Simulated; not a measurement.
# Co3Sn2S2: single point

The task, for Co3Sn2S2: 2 runs in a chain (single point).

Method: DFT LDA, scalar-relativistic, plane waves, PAW.

**1. The starting structure**

Symmetry: R-3m, No. 166, trigonal system. Conventional cell: a = 5.357 Å, b = 5.357 Å, c = 13.127 Å, α = 90.00°, β = 90.00°, γ = 120.00°. Co (site symmetry 2/m) has 2 S at 2.17 Å as nearest neighbours. Sn (site symmetry -3m) is surrounded by 6 Co at 2.68 Å and 2 S at 2.85 Å. Sn (site symmetry -3m) is surrounded by 6 Co at 2.68 Å. S (site symmetry 3m) has 3 Co at 2.17 Å and 1 Sn at 2.85 Å as nearest neighbours.

Structure file:

```cif
data_structure
_symmetry_space_group_name_H-M 'P 1'
_symmetry_Int_Tables_number 1
_cell_length_a 5.3586
_cell_length_b 5.3586
_cell_length_c 5.3586
_cell_angle_alpha 59.985
_cell_angle_beta 59.985
_cell_angle_gamma 59.985
_cell_volume 108.77
loop_
_atom_site_label
_atom_site_type_symbol
_atom_site_fract_x
_atom_site_fract_y
_atom_site_fract_z
_atom_site_occupancy
Co1 Co 0.00000 0.00000 0.50000 1
Co2 Co 0.50000 0.00000 0.00000 1
Co3 Co 0.00000 0.50000 0.00000 1
Sn1 Sn 0.50000 0.50000 0.50000 1
Sn2 Sn 0.00000 0.00000 0.00000 1
S1 S 0.28300 0.28300 0.28300 1
S2 S 0.71700 0.71700 0.71700 1
```

The structure rests on an entry of the Crystallography Open Database; cell or positions may have been set otherwise for this series.

**2. Single point: Co3Sn2S2, moments +++**

Input file input.yaml:

```yaml
crystal:
  lattice:
    - [2.678695, 1.5465452793, 4.3758]
    - [-2.678695, 1.5465452793, 4.3758]
    - [0.0, -3.0930905587, 4.3758]
  atoms:
    - { symbol: Co, position: [0.0, 0.0, 0.5], spin: 0.5 }
    - { symbol: Co, position: [0.5, 0.0, 0.0], spin: 0.5 }
    - { symbol: Co, position: [0.0, 0.5, 0.0], spin: 0.5 }
    - { symbol: Sn, position: [0.5, 0.5, 0.5] }
    - { symbol: Sn, position: [0.0, 0.0, 0.0] }
    - { symbol: S, position: [0.283, 0.283, 0.283] }
    - { symbol: S, position: [0.717, 0.717, 0.717] }
magnetization:
  spin_polarized: true
scf:
  occupations: { method: fermi_dirac, width: 0.02 }
output:
  forces: true
  stress: true
  populations: true
  eigenstates:
    nscf_kmesh: { grid: [12, 12, 12] }
    top_band: c70
    magnetocrystalline_anisotropy: {}
  write_density: true
  write_potential: true
  elf: true
  volumetric_format: npy
hamiltonian:
  xc: lda
kpoints:
  mp_grid: { grid: [12, 12, 12] }
```

Started as:

```console
> dft run input.yaml --threads 8 --pin off --max-ram 16384MiB --backend cpu --events-out ev --progress --plain --runs-dir out
```

Standard output:

```text
Warning: RAYON_NUM_THREADS=8 ignored (pool sized by the plan → 8); use --threads N
Engine: dft, aarch64-unknown-linux-gnu
Pseudopotentials: kind: paw
Pseudopotential: Co, paw, valence charge 17, recommended cutoff 420 eV (normal), Co.paw
Pseudopotential: Sn, paw, valence charge 14, recommended cutoff 420 eV (normal), Sn.paw
Pseudopotential: S, paw, valence charge 6, recommended cutoff 420 eV (normal), S.paw
Functional definition: SPW92
  exchange = slater_x
  correlation = pw_c
Crystal: 7 atoms, lattice volume = 108.766 Å³
Basis set: ecut = 420 eV, 2109 PW (Γ)
Bands: 56, of which v1, the nominal top of the filled ones, is band 46 counted from 1 (45 counted from 0)
Symmetry: 12 space group operations
Space group: R-3m (ITA 166), of the structure as read, at distance tolerance 4.8e-5 Å
Magnetic group: BNS 166.97 (UNI 1327), of the structure as read, at distance tolerance 4.8e-5 Å
k-points: 189 of 1728
Non-local potential: Co, projectors of the file, l = 0: 3, l = 1: 2, l = 2: 3, l = 3: 1
Non-local potential: Sn, projectors of the file, l = 0: 2, l = 1: 2, l = 2: 2, l = 3: 2
Non-local potential: S, projectors of the file, l = 0: 2, l = 1: 2, l = 2: 2
PAW form: soft (Blöchl's): semilocal exchange-correlation on the pseudo side does not see the compensation charge
PAW frozen core: Co, regenerated for the run's functional, and the local potential with it (the file was generated under x = pbe(κ = 0.804, μ = 0.2195149727645171), c = pbe(β = 0.06672455060314922))
PAW frozen core: Sn, regenerated for the run's functional, and the local potential with it (the file was generated under x = pbe(κ = 0.804, μ = 0.2195149727645171), c = pbe(β = 0.06672455060314922))
PAW frozen core: S, regenerated for the run's functional, and the local potential with it (the file was generated under x = pbe(κ = 0.804, μ = 0.2195149727645171), c = pbe(β = 0.06672455060314922))
PAW one-centre angular grid: Co, 590 points (default); XC on 64 Gauss nodes
PAW one-centre angular grid: Sn, 590 points (default); XC on 64 Gauss nodes
PAW one-centre angular grid: S, 110 points (default); XC on 64 Gauss nodes
Initial density: superposition of atomic densities (chi_scale 0.1, normalization cell, long waves kept (reshape's long-wave potential 0.01 eV rms))
Starting moments: Σ|m| = 1.5 μB on 3 of 7 sites
Initial wavefunctions: pseudopotential atomic-orbital guess
Functional: x = slater, c = lda
SCF iter   1: F=—  HF=-28682.601571 eV  |F-HF|=—  |Δ(HF+E_count)|=         —  Δρ=4.62e-2 (↑3.46e-2 ↓4.62e-2)  dr2=1.11e1  dr2_m=9.99e-2  M=0.999 μB ∫|m|=1.147 μB  β_m=0.30  ethr=3.10e-3  ⟨swp⟩=6.2  Hψ=80449  notcnv=0
Mixer restart at iter 1: flushing history
preconditioner: auto → Kerker (q_TF=auto, 2.648 Å⁻¹)  [metal: Δε(μ)=0.015 eV  Ē_g=12.262 eV  σ=0.020 eV  W_gap=0.19  n_scr=26 (ndim 8)  ℏωp=29.1 eV  f_vac=0.000  D(μ)=1.51/eV (n_scr^D=8)]
spin=Collinear: Kerker preconditioning applied to the charge; magnetization (m = ρ↑ − ρ↓) channel mixes plain (no charge-response kernel on spin).
SCF iter   2: F=—  HF=-28686.882371 eV  |F-HF|=—  |Δ(HF+E_count)|=    4.28e0  Δρ=3.01e-2 (↑2.25e-2 ↓3.01e-2)  dr2=6.77e0  dr2_m=5.01e-2  M=0.998 μB ∫|m|=1.135 μB  β_m=0.58  ethr=3.10e-3  ⟨swp⟩=2.1  Hψ=32857  notcnv=0  defer=842
SCF iter   3: F=—  HF=-28690.045887 eV  |F-HF|=—  |Δ(HF+E_count)|=    3.16e0  Δρ=2.49e-2 (↑1.81e-2 ↓2.49e-2)  dr2=3.79e0  dr2_m=1.39e-2  M=0.900 μB ∫|m|=1.032 μB  β_m=0.57  ethr=3.10e-3  ⟨swp⟩=3.0  Hψ=35605  notcnv=0  defer=854
SCF iter   4: F=—  HF=-28687.982304 eV  |F-HF|=—  |Δ(HF+E_count)|=    2.06e0  Δρ=2.45e-2 (↑2.45e-2 ↓2.27e-2)  dr2=1.19e0  dr2_m=8.56e-3  M=0.824 μB ∫|m|=0.975 μB  β_m=0.68  ethr=3.10e-3  ⟨swp⟩=3.1  Hψ=37300  notcnv=0  defer=879
SCF iter   5: F=—  HF=-28689.309461 eV  |F-HF|=—  |Δ(HF+E_count)|=    1.33e0  Δρ=1.82e-2 (↑1.56e-2 ↓1.82e-2)  dr2=7.44e-1  dr2_m=3.01e-3  M=0.891 μB ∫|m|=1.039 μB  β_m=0.84  ethr=1.30e-3  ⟨swp⟩=2.0  Hψ=30318  notcnv=0  defer=881
SCF iter   6: F=—  HF=-28689.576800 eV  |F-HF|=—  |Δ(HF+E_count)|=   2.67e-1  Δρ=2.98e-3 (↑2.17e-3 ↓2.98e-3)  dr2=2.04e-2  dr2_m=2.24e-4  M=0.933 μB ∫|m|=1.088 μB  β_m=0.92  ethr=8.18e-4  ⟨swp⟩=2.2  Hψ=29700  notcnv=0  defer=881
SCF iter   7: F=—  HF=-28689.581567 eV  |F-HF|=—  |Δ(HF+E_count)|=   4.77e-3  Δρ=5.18e-4 (↑4.93e-4 ↓5.18e-4)  dr2=8.44e-4  dr2_m=1.12e-4  M=0.942 μB ∫|m|=1.103 μB  β_m=0.93  ethr=2.24e-5  ⟨swp⟩=2.1  Hψ=44916  notcnv=0  defer=875
SCF iter   8: F=—  HF=-28689.581543 eV  |F-HF|=—  |Δ(HF+E_count)|=   2.44e-5  Δρ=3.69e-4 (↑1.95e-4 ↓3.69e-4)  dr2=3.02e-4  dr2_m=9.80e-6  M=0.944 μB ∫|m|=1.108 μB  β_m=0.91  ethr=9.28e-7  ⟨swp⟩=2.0  Hψ=31678  notcnv=0  defer=875
SCF iter   9: F=—  HF=-28689.581528 eV  |F-HF|=—  |Δ(HF+E_count)|=   1.54e-5  Δρ=9.91e-5 (↑9.91e-5 ↓9.39e-5)  dr2=2.39e-5  dr2_m=2.97e-8  M=0.945 μB ∫|m|=1.110 μB  β_m=0.95  ethr=3.32e-7  ⟨swp⟩=2.0  Hψ=25138  notcnv=0  defer=875
SCF iter  10: F=—  HF=-28689.581525 eV  |F-HF|=—  |Δ(HF+E_count)|=   3.08e-6  Δρ=7.53e-5 (↑6.10e-5 ↓7.53e-5)  dr2=1.58e-5  dr2_m=5.91e-8  M=0.945 μB ∫|m|=1.110 μB  β_m=0.98  ethr=2.63e-8  ⟨swp⟩=2.0  Hψ=29462  notcnv=0  defer=875
SCF iter  11: F=—  HF=-28689.581525 eV  |F-HF|=—  |Δ(HF+E_count)|=   1.26e-7  Δρ=3.77e-5 (↑2.73e-5 ↓3.77e-5)  dr2=3.44e-6  dr2_m=3.06e-8  M=0.945 μB ∫|m|=1.110 μB  β_m=0.89  ethr=1.73e-8  ⟨swp⟩=1.2  Hψ=21297  notcnv=0  defer=875
SCF iter  12: F=—  HF=-28689.581525 eV  |F-HF|=—  |Δ(HF+E_count)|=   1.10e-7  Δρ=5.19e-6 (↑9.00e-7 ↓5.19e-6)  dr2=2.40e-8  dr2_m=6.36e-9  M=0.945 μB ∫|m|=1.110 μB  β_m=0.95  ethr=3.78e-9  ⟨swp⟩=2.0  Hψ=25608  notcnv=0  defer=875
SCF iter  13: F=-28689.581525 eV  HF=-28689.581525 eV  |F-HF|=1.07e-8  |Δ(HF+E_count)|=   6.57e-9  Δρ=1.96e-6 (↑1.96e-6 ↓1.31e-6)  dr2=1.18e-8  dr2_m=1.27e-10  M=0.945 μB ∫|m|=1.110 μB  ethr=2.64e-11  ⟨swp⟩=13.1  Hψ=140720  notcnv=0
SCF 1 converged in 13 iterations: F = -28689.581525 eV  dr2 = 1.18e-8
NSCF: frozen V_eff on 189 k-points
Magnetocrystalline anisotropy: 0 of 189 k-points coupled
Magnetocrystalline anisotropy: 54 of 189 k-points coupled
Magnetocrystalline anisotropy: 108 of 189 k-points coupled
Magnetocrystalline anisotropy: 162 of 189 k-points coupled
Magnetocrystalline anisotropy: 189 of 189 k-points coupled
SCF converged after 13 iterations
Magnetization: 0.9446 μB (45.9723 up, 45.0277 down)
Absolute magnetization: 1.1056 μB (∫|ρ↑−ρ↓|, with the PAW one-centre terms)
Spin contamination: 0.0124 ħ² per cell (⟨S²⟩ above its minimum at these occupations)
Per-site moments (μB) at R_I (Å): [(0.3152357195299159, 0.8965592607982574), (0.3152357195299158, 0.8965592607982574), (0.31523571952991536, 0.8965592607982574), (0.00026571371567762154, 1.1049616875022967), (-0.005221331979262725, 1.105215885747759), (0.010323157211174544, 0.8965592607982574), (0.010323157211174378, 0.8965592607982575)]
Free energy (F): -28689.581525 eV
Harris-Foulkes:  -28689.581525 eV  (|F-HF|=1.07e-8)
Internal energy: -28689.577270 eV  (E = F + TS)
E sigma→0 (E₀):  -28689.579397 eV
Entropy (-TS):   -0.004255 eV (-0.608 meV/atom)
Fermi energy:    13.760129 eV
--- Per-component energies (eV) ---
  E_band       = -980.311321
  E_kinetic    = 1961.947248
  E_local      = -13426.333544  (includes V_loc(G=0)·N_el)
  E_nonlocal   = 1394.446987
  E_hartree    = 6143.308957
  E_xc         = -1425.190360
  E_vxc        = -989.305784  (∫ρ·V_xc dr)
  E_paw        = -13495.920947  (= ΣΔE_a)
  E_vpaw       = -2207.697463  (= ΣTr[D̂ρ^β])
  E_aug_tail   = 0.000163  (compensation charges beyond the density's cutoff)
  E_ewald      = -9844.246716
  E_core_change = 2.410943  (= ΣΔE_core)
  E_smearing   = -0.004255  (= −TS)
  E_closure    = 0.000000  (closes the sum)
  Σ components = -28689.581525   (vs F -28689.581525, Δ=0.00e0)
--- Forces (eV/Å), atoms counted from 1 ---
  atom   1  Co    -0.00000000     0.00000000    -0.00000000
  atom   2  Co     0.00000000     0.00000000     0.00000000
  atom   3  Co     0.00000000    -0.00000000     0.00000000
  atom   4  Sn    -0.00000000     0.00000000     0.00000000
  atom   5  Sn     0.00000000     0.00000000    -0.00000000
  atom   6  S     -0.00000000     0.00000000    -1.06118121
  atom   7  S      0.00000000    -0.00000000     1.06118121
  max |Σ_I F_I| component: 2.22e-16 eV/Å
--- Stress (GPa, compression-positive) ---
       -8.672342       0.000000      -0.000000
        0.000000      -8.672342       0.000000
       -0.000000       0.000000     -10.151604
  P = ⅓ Tr σ = -9.1654 GPa (-91.654 kbar)
--- Band table (eV; the first three rows and the last of 378) ---
  k-point 0 ↑: bands = ["-80.4905", "-80.4791", "-80.4791", "-44.6046", "-44.5358", "-44.5358", "-44.0829", "-44.0489", "-44.0489", "-44.0064", "-44.0064", "-43.9779", "-7.8210", "-7.8210", "-7.7770", "-7.7539", "-7.7539", "-7.7049", "-7.6744", "-7.6744", "-7.6007", "-7.6007", "-1.3776", "0.5331", "5.2252", "6.9479", "7.5831", "7.7304", "7.7304", "8.8762", "9.7987", "9.7987", "10.9827", "10.9827", "11.0271", "11.1271", "11.1271", "11.4503", "11.8916", "11.8916", "12.3093", "12.3093", "12.7778", "12.8241", "12.8241", "13.4699", "13.7656", "13.7656", "13.8392", "14.3609", "17.0684", "17.0684", "17.5699", "17.5699", "17.8742", "22.0980"]
  k-point 1 ↑: bands = ["-80.4903", "-80.4792", "-80.4791", "-44.6035", "-44.5368", "-44.5358", "-44.0823", "-44.0490", "-44.0483", "-44.0070", "-44.0063", "-43.9785", "-7.8207", "-7.8206", "-7.7763", "-7.7530", "-7.7528", "-7.7049", "-7.6751", "-7.6750", "-7.6009", "-7.6005", "-1.3454", "0.5037", "5.2105", "6.8662", "7.5769", "7.7143", "7.7390", "8.8870", "9.7237", "9.8654", "10.8795", "10.9265", "11.0320", "11.1050", "11.1655", "11.5115", "11.9012", "11.9280", "12.3303", "12.3677", "12.7759", "12.8420", "12.8456", "13.4905", "13.7722", "13.7925", "13.9933", "14.4104", "16.9001", "16.9556", "17.5829", "17.7897", "17.9922", "21.9402"]
  k-point 2 ↑: bands = ["-80.4898", "-80.4798", "-80.4791", "-44.6003", "-44.5396", "-44.5356", "-44.0805", "-44.0496", "-44.0469", "-44.0088", "-44.0062", "-43.9802", "-7.8200", "-7.8194", "-7.7745", "-7.7507", "-7.7496", "-7.7051", "-7.6769", "-7.6766", "-7.6014", "-7.5998", "-1.2504", "0.4162", "5.1721", "6.5942", "7.5504", "7.7680", "7.8147", "8.8851", "9.5200", "9.9785", "10.7221", "10.8313", "10.9559", "11.0955", "11.2341", "11.6853", "11.8868", "12.0071", "12.3863", "12.4919", "12.7651", "12.8675", "12.8934", "13.5687", "13.7404", "13.8792", "14.4480", "14.5718", "16.5457", "16.7798", "17.5425", "18.2609", "18.3958", "21.4927"]
  k-point 188 ↓: bands = ["-80.1189", "-80.1073", "-80.1073", "-44.2343", "-44.1694", "-44.1694", "-43.7454", "-43.7017", "-43.7017", "-43.6409", "-43.6409", "-43.6083", "-7.8148", "-7.8148", "-7.7709", "-7.7327", "-7.7327", "-7.7054", "-7.6844", "-7.6844", "-7.6084", "-7.6084", "-0.5028", "-0.2183", "4.4756", "5.9942", "8.0860", "8.0860", "8.6043", "8.6043", "9.0506", "9.7009", "9.9068", "10.9168", "10.9168", "11.3833", "11.3833", "11.7518", "12.6101", "12.6101", "12.9847", "13.0387", "13.0387", "13.3885", "13.3885", "13.9292", "14.3284", "14.3284", "15.3268", "16.2942", "17.3408", "17.3408", "17.7074", "19.8189", "19.8189", "19.8558"]
--- Löwdin populations: 7 sites ---
  site symbol       q [e]    m [muB]
     0     Co     16.6143     0.3140
     1     Co     16.6143     0.3140
     2     Co     16.6143     0.3140
     3     Sn     14.0692    -0.0124
     4     Sn     14.0462    -0.0174
     5      S      6.1589     0.0279
     6      S      6.1589     0.0279
  spilling = 0.007954 (of n_electrons = 91.000000)
```

Wall time 78 s (8 threads of Arm Neoverse V2, shared host); peak memory 2.3 GiB.

By site:

| atom | moment in the atom's sphere (μB) | Löwdin electrons |
| --- | --- | --- |
| Co1 | 0.32 | 16.61 |
| Co2 | 0.32 | 16.61 |
| Co3 | 0.32 | 16.61 |
| Sn4 | 0.00 | 14.07 |
| Sn5 | -0.01 | 14.05 |
| S6 | 0.01 | 6.16 |
| S7 | 0.01 | 6.16 |

The Löwdin counts miss 0.72 of the 91 electrons, which the atomic orbitals do not span, so they are no charges.

The maps below are laid out on this run's own conventional cell (a, b, c = 5.357, 5.357, 13.127 Å).

Density in a lattice plane of the grid's cell (edges 5.36 and 13.13 Å, at 0.000 of the third edge), which holds Co and Sn and S.

Ten even steps from ' ' (0.08 e/Å³) to '@' (51.72 e/Å³):
```
                    
                    
                    
                    
                    
                    
                    
                    
                    
--      ..@@..      
                    
                    
                    
                    
                    
                    
                    
                    
                    
--                  
```
Columns run along the first of these edges and rows up along the second, over one cell in 10 and 20 even steps from the bottom left corner. Atoms in the plane (fractional): Co at (0.50, 0.50), Sn at (1.00, 0.50), Sn at (0.00, 0.00), S at (1.00, 0.28), S at (1.00, 0.72).

ELF in the same plane.

Values, 12 rows by 6 columns:
```
0.35 0.36 0.20 0.16 0.20 0.36
0.24 0.16 0.18 0.39 0.18 0.16
0.35 0.72 0.20 0.24 0.20 0.72
0.91 0.69 0.08 0.17 0.08 0.69
0.24 0.20 0.20 0.20 0.20 0.20
0.00 0.31 0.19 0.98 0.19 0.31
0.24 0.20 0.20 0.20 0.20 0.20
0.91 0.69 0.08 0.17 0.08 0.69
0.35 0.72 0.20 0.24 0.20 0.72
0.24 0.16 0.18 0.39 0.18 0.16
0.35 0.36 0.20 0.16 0.20 0.36
0.00 0.30 0.08 0.05 0.08 0.30
```
Columns run along the first of these edges and rows up along the second, over one cell in 6 and 12 even steps from the bottom left corner. Atoms in the plane (fractional): Co at (0.50, 0.50), Sn at (1.00, 0.50), Sn at (0.00, 0.00), S at (1.00, 0.28), S at (1.00, 0.72).

Both are smooth fields of the valence electrons: close to the nuclei they are not physical.

Spin density (up less down) in a lattice plane of the grid's cell (edges 5.36 and 13.13 Å, at 0.000 of the third edge), which holds Co and Sn and S.

Values in e/Å³, 12 rows by 6 columns:
```
 0.00  0.00  0.00  0.00  0.00  0.00
 0.00  0.03  0.01  0.00  0.01  0.03
 0.00  0.00  0.00  0.00  0.00  0.00
-0.01  0.00  0.00  0.00  0.00  0.00
 0.00  0.00  0.00  0.00  0.00  0.00
-0.01  0.00  0.01  1.25  0.01  0.00
 0.00  0.00  0.00  0.00  0.00  0.00
-0.01  0.00  0.00  0.00  0.00  0.00
 0.00  0.00  0.00  0.00  0.00  0.00
 0.00  0.03  0.01  0.00  0.01  0.03
 0.00  0.00  0.00  0.00  0.00  0.00
-0.01  0.00  0.00  0.00  0.00  0.00
```
Columns run along the first of these edges and rows up along the second, over one cell in 6 and 12 even steps from the bottom left corner. Atoms in the plane (fractional): Co at (0.50, 0.50), Sn at (1.00, 0.50), Sn at (0.00, 0.00), S at (1.00, 0.28), S at (1.00, 0.72).

Maxima of ELF outside the ion cores: 0.92 in the shell around S, 0.9 Å from S; 0.86 beside S, off the lines to its neighbours, 0.8 Å from S; 0.85 on the S–Co line, 0.8 Å from S.

[end of part 1 of 2]
